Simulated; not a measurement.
# C2H8AlN: a spread of methods and bases, part 2 of 2

Gaussian basis; the settings change from run to run.

### 7 B2GP-PLYP/aug-pcseg-2

This run has high accuracy.

File in.yaml:

```yaml
crystal:
  periodic: [false, false, false]
  atoms:
    - {symbol: C, position_ang: [-0.453898, 1.614732, -0.831267]}
    - {symbol: Al, position_ang: [-0.083219, -0.142412, -0.061747]}
    - {symbol: C, position_ang: [1.167957, -0.432341, 1.411195]}
    - {symbol: N, position_ang: [-0.916656, -1.553492, -0.741534]}
    - {symbol: H, position_ang: [-1.129424, 1.567027, -1.689329]}
    - {symbol: H, position_ang: [-0.910055, 2.279724, -0.090118]}
    - {symbol: H, position_ang: [0.466806, 2.106972, -1.161210]}
    - {symbol: H, position_ang: [2.192318, -0.534840, 1.036566]}
    - {symbol: H, position_ang: [0.942322, -1.340145, 1.977385]}
    - {symbol: H, position_ang: [1.174254, 0.406648, 2.113033]}
    - {symbol: H, position_ang: [-0.807378, -2.501137, -0.418417]}
    - {symbol: H, position_ang: [-1.566126, -1.525836, -1.510758]}
basis:
  gaussian: {orbitals: aug-pcseg-2}
hamiltonian: {xc: {name: B2GP-PLYP}}
accuracy: high
```

Launch:

```sh
dft run in.yaml --threads 4 --pin off --events-out ev --progress --plain --max-ram 10444MiB
```

Output, shortened:

```text
Functional definition: B2GP-PLYP
  name "B2GP-PLYP"
  cite "Karton, Tarnopolsky, Lamère, Schatz & Martin, J. Phys. Chem. A 112, 12868 (2008) doi:10.1021/jp801805p"
  cite "Becke, Phys. Rev. A 38, 3098 (1988) doi:10.1103/PhysRevA.38.3098"
  cite "Lee, Yang & Parr, Phys. Rev. B 37, 785 (1988) doi:10.1103/PhysRevB.37.785"
[...]
5646 factors; integrals over basis functions are off by at most 3.8e-9 eV
[...]
mean field -10279.11893914 eV, -377.7506535764 hartree, gradient 9.9e-8 eV, S^2 0.000000; 0 other end points of the search recorded, 0 dependent functions left out
8 core orbitals not correlated: weight in the atoms' cores, before any rotation towards them, 1.000 or more for the frozen orbitals, at most 0.000 for the correlated occupied ones
reference -10279.11896655 eV, -377.7506545835 hartree; 12, 12 occupied and 352, 352 virtual orbitals, 5646 factors
second order -20.60353713 eV of doubles, -0.00000000 eV of singles
Total energy: -10286.53623992 eV, -378.0232343522 hartree
```

It took 55 s on 4 threads of Arm Neoverse V1, shared host; peak memory 4.8 GiB.

### 8 HF/pcseg-2

This run has atoms shaken by 0.03 Å.

File in.yaml:

```yaml
crystal:
  periodic: [false, false, false]
  atoms:
    - {symbol: C, position_ang: [-0.423577, 1.656433, -0.847178]}
    - {symbol: Al, position_ang: [-0.089523, -0.149224, -0.059732]}
    - {symbol: C, position_ang: [1.227236, -0.421019, 1.415184]}
    - {symbol: N, position_ang: [-0.953155, -1.540466, -0.775697]}
    - {symbol: H, position_ang: [-1.166121, 1.591560, -1.707716]}
    - {symbol: H, position_ang: [-0.901829, 2.308806, -0.041782]}
    - {symbol: H, position_ang: [0.497026, 2.072399, -1.176042]}
    - {symbol: H, position_ang: [2.247895, -0.527130, 1.032200]}
    - {symbol: H, position_ang: [0.931830, -1.353525, 2.022564]}
    - {symbol: H, position_ang: [1.157628, 0.452657, 2.102252]}
    - {symbol: H, position_ang: [-0.843185, -2.469771, -0.400351]}
    - {symbol: H, position_ang: [-1.532617, -1.499088, -1.569496]}
basis:
  gaussian: {orbitals: pcseg-2}
hamiltonian: {xc: {name: HF}}
output: {forces: true}
```

The command is unchanged.

Output, shortened:

```text
Functional definition: HF
  name "HF"
  cite "Fock, Z. Phys. 61, 126 (1930) doi:10.1007/BF01340294"
  parent pbe
[...]
1427 factors; their error is unknown
[...]
mean field -10254.87189021 eV, -376.8595909635 hartree, gradient 1.8e-5 eV, S^2 0.000000; 0 other end points of the search recorded, 0 dependent functions left out
[...]
reference -10254.87189021 eV, -376.8595909635 hartree; 20, 20 occupied and 216, 216 virtual orbitals, 1427 factors
Total energy: -10254.87189021 eV, -376.8595909635 hartree
Atom 0 at    -0.423577     1.656433    -0.847178 Å, force    -2.441879    -0.499191     0.589150 eV/Å
Atom 1 at    -0.089523    -0.149224    -0.059732 Å, force     0.036888     0.090767    -0.321241 eV/Å
Atom 2 at     1.227236    -0.421019     1.415184 Å, force    -1.148397    -0.756515     0.921681 eV/Å
Atom 3 at    -0.953155    -1.540466    -0.775697 Å, force     0.901157    -0.044242     1.190974 eV/Å
Atom 4 at    -1.166121     1.591560    -1.707716 Å, force     1.176478     0.227066     1.162716 eV/Å
Atom 5 at    -0.901829     2.308806    -0.041782 Å, force     0.852493    -0.700567    -1.267960 eV/Å
Atom 6 at     0.497026     2.072399    -1.176042 Å, force     0.507557     0.642129    -0.267495 eV/Å
Atom 7 at     2.247895    -0.527130     1.032200 Å, force    -0.334888     0.020441     0.358101 eV/Å
Atom 8 at     0.931830    -1.353525     2.022564 Å, force     0.755461     1.500248    -0.978769 eV/Å
Atom 9 at     1.157628     0.452657     2.102252 Å, force     0.346118    -0.751401    -0.515020 eV/Å
Atom 10 at    -0.843185    -2.469771    -0.400351 Å, force    -0.305385     0.520636    -0.562654 eV/Å
Atom 11 at    -1.532617    -1.499088    -1.569496 Å, force    -0.345603    -0.249370    -0.309483 eV/Å
Dipole moment:    -0.047498    -0.118608    -0.021815 e Å
```

Run time: 2.1 s. Hardware: 4 threads of Arm Neoverse V1, shared host; peak memory 0.58 GiB.

Largest force 2.561 eV/Å, dipole 0.62 D.

### 9 LC-wPBE/aug-pcseg-2

This run has high accuracy.

File in.yaml:

```yaml
crystal:
  periodic: [false, false, false]
  atoms:
    - {symbol: C, position_ang: [-0.453898, 1.614732, -0.831267]}
    - {symbol: Al, position_ang: [-0.083219, -0.142412, -0.061747]}
    - {symbol: C, position_ang: [1.167957, -0.432341, 1.411195]}
    - {symbol: N, position_ang: [-0.916656, -1.553492, -0.741534]}
    - {symbol: H, position_ang: [-1.129424, 1.567027, -1.689329]}
    - {symbol: H, position_ang: [-0.910055, 2.279724, -0.090118]}
    - {symbol: H, position_ang: [0.466806, 2.106972, -1.161210]}
    - {symbol: H, position_ang: [2.192318, -0.534840, 1.036566]}
    - {symbol: H, position_ang: [0.942322, -1.340145, 1.977385]}
    - {symbol: H, position_ang: [1.174254, 0.406648, 2.113033]}
    - {symbol: H, position_ang: [-0.807378, -2.501137, -0.418417]}
    - {symbol: H, position_ang: [-1.566126, -1.525836, -1.510758]}
basis:
  gaussian: {orbitals: aug-pcseg-2}
hamiltonian: {xc: {name: LC-wPBE}}
accuracy: high
```

The command is unchanged.

Output, shortened:

```text
Functional definition: LC-wPBE
  name "LC-wPBE"
  cite "Vydrov & Scuseria, J. Chem. Phys. 125, 234109 (2006) doi:10.1063/1.2409292"
  cite "Heyd & Scuseria, J. Chem. Phys. 120, 7274 (2004) doi:10.1063/1.1668634"
  cite "Ernzerhof & Perdew, J. Chem. Phys. 109, 3313 (1998) doi:10.1063/1.476928"
  cite "Perdew, Burke & Ernzerhof, Phys. Rev. Lett. 77, 3865 (1996) doi:10.1103/PhysRevLett.77.3865"
  parent pbe
[...]
5646 factors; integrals over basis functions are off by at most 3.8e-9 eV
1369 factors; integrals over basis functions are off by at most 2.5e-9 eV
[...]
mean field -10290.68983804 eV, -378.1758762679 hartree, gradient 3.4e-8 eV, S^2 0.000000; 0 other end points of the search recorded, 0 dependent functions left out
reference -10290.68983804 eV, -378.1758762679 hartree; 20, 20 occupied and 352, 352 virtual orbitals, 5646 factors
Total energy: -10290.68983804 eV, -378.1758762679 hartree
```

Wall time 41 s (4 threads of Arm Neoverse V1, shared host); peak memory 5.6 GiB.

### 10 B97M-V/STO-3G

Options: multiplicity 3, restricted open-shell orbitals.

Changes to in.yaml since step 9:

```diff
@@ -16,4 +16,5 @@
 basis:
-  gaussian: {orbitals: aug-pcseg-2}
-hamiltonian: {xc: {name: LC-wPBE}}
-accuracy: high
+  gaussian: {orbitals: STO-3G}
+magnetization: {spin_polarized: false, initial_magnetization: 2}
+hamiltonian: {xc: {name: B97M-V}}
+output: {forces: true}
```

Launched as before.

Output, shortened:

```text
Functional definition: B97M-V
  name "B97M-V"
  cite "Mardirossian & Head-Gordon, J. Chem. Phys. 142, 074111 (2015) doi:10.1063/1.4907719"
  cite "Becke, J. Chem. Phys. 107, 8554 (1997) doi:10.1063/1.475007"
  cite "Vydrov & Van Voorhis, J. Chem. Phys. 133, 244103 (2010) doi:10.1063/1.3521275"
  # Of w^i u^j: cxij and so on, Table III.
[...]
  gx(w, u) = cx00 + cx01*u + cx02*u^2 + (cx10 + cx11*u)*w
  gss(w, u) = css00 + css02*u^2 + css10*w + (css32*w^3 + css42*w^4)*u^2
  gos(w, u) = cos00 + cos01*u + cos03*u^3 + cos10*w + cos32*w^3*u^2
[...]
      + integral(e_c_pw_mod_opposite_spin*gos(b97_w_opposite, b97_u_opposite)) + vv10(b, c)
404 factors; integrals over basis functions are off by at most 7.7e-5 eV
[...]
mean field -10160.02452759 eV, -373.3740146770 hartree, gradient 4.5e-5 eV, S^2 2.000000; 6 other end points of the search recorded, 0 dependent functions left out
[...]
Atom 2 at     1.167957    -0.432341     1.411195 Å, force     0.081007     0.041274    -0.754916 eV/Å
Atom 3 at    -0.916656    -1.553492    -0.741534 Å, force    -0.316050    -0.579032    -0.282668 eV/Å
Atom 4 at    -1.129424     1.567027    -1.689329 Å, force    -0.068802    -0.169676    -0.046132 eV/Å
Atom 5 at    -0.910055     2.279724    -0.090118 Å, force    -0.112089     0.297352    -0.070063 eV/Å
Atom 6 at     0.466806     2.106972    -1.161210 Å, force     0.123570     0.111069    -0.091307 eV/Å
Atom 7 at     2.192318    -0.534840     1.036566 Å, force     0.366242    -0.081017     0.278829 eV/Å
Atom 8 at     0.942322    -1.340145     1.977385 Å, force    -0.151864    -0.146174    -0.005846 eV/Å
Atom 9 at     1.174254     0.406648     2.113033 Å, force    -0.084720     0.095310    -0.007191 eV/Å
Atom 10 at    -0.807378    -2.501137    -0.418417 Å, force    -0.219465    -1.919225     0.700422 eV/Å
Atom 11 at    -1.566126    -1.525836    -1.510758 Å, force    -1.054466    -0.245705    -1.750375 eV/Å
Dipole moment:    -0.374926    -0.633519    -0.306987 e Å
```

Run time: 9 s. Hardware: 4 threads of Arm Neoverse V1, shared host.

Largest force 3.631 eV/Å, dipole 3.83 D.

### 11 The runs in one table

| level | charge | multiplicity | geometry | functions | energy (eV) | time |
| --- | --- | --- | --- | --- | --- | --- |
| SPW92/6-31G | 0 | 1 | relaxed | 56 | -10228.567 | 1.6 s |
| LC-wPBE/cc-pVTZ | 0 | 1 | relaxed | 236 | -10290.314 | 2.6 s |
| RPBE/aug-cc-pVTZ | 0 | 1 | relaxed | 372 | -10294.335 | 3.3 s |
| B3LYP5/def2-TZVPP | 0 | 1 | relaxed | 247 | -10291.788 | 2.8 s |
| BHLYP/cc-pVTZ-DK | 0 | 1 | relaxed | 236 | -10306.295 | 3.5 s |
| B2GP-PLYP/aug-pcseg-2 | 0 | 1 | relaxed | 372 | -10286.536 | 55 s |
| HF/pcseg-2 | 0 | 1 | shaken | 236 | -10254.872 | 2.1 s |
| LC-wPBE/aug-pcseg-2 | 0 | 1 | relaxed | 372 | -10290.690 | 41 s |
| B97M-V/STO-3G | 0 | 3 | relaxed | 32 | -10160.025 | 9 s |

### 12 Results

What follows sums up all 2 parts.

```
                                         quantity                        value
                                             runs                            9
                                         quickest           SPW92/6-31G, 1.6 s
                                          slowest  B2GP-PLYP/aug-pcseg-2, 55 s
spread of total energies, same state and geometry                      77.7 eV
                  dipole, same state and geometry               0.54 to 0.83 D
```

B2GP-PLYP/aug-pcseg-2 took 34 times as long as SPW92/6-31G. The jobs differ in tasks and options as well as level. Total energies at one charge and spin differ by 78 eV between levels, so only differences within one level mean anything. Some of these runs are scalar-relativistic and others not, which shifts the totals of all-electron atoms past neon by eV; core potentials, where a basis has them, take the core out of the total altogether. At the PBE0-D4/def2-TZVP geometry and in the same state, runs without warnings or point charges leave forces up to 0.73 eV/Å (SPW92/6-31G), against 2.6 eV/Å where the atoms were moved. At that geometry and state the dipole changes by 54 % between the lowest and highest value.
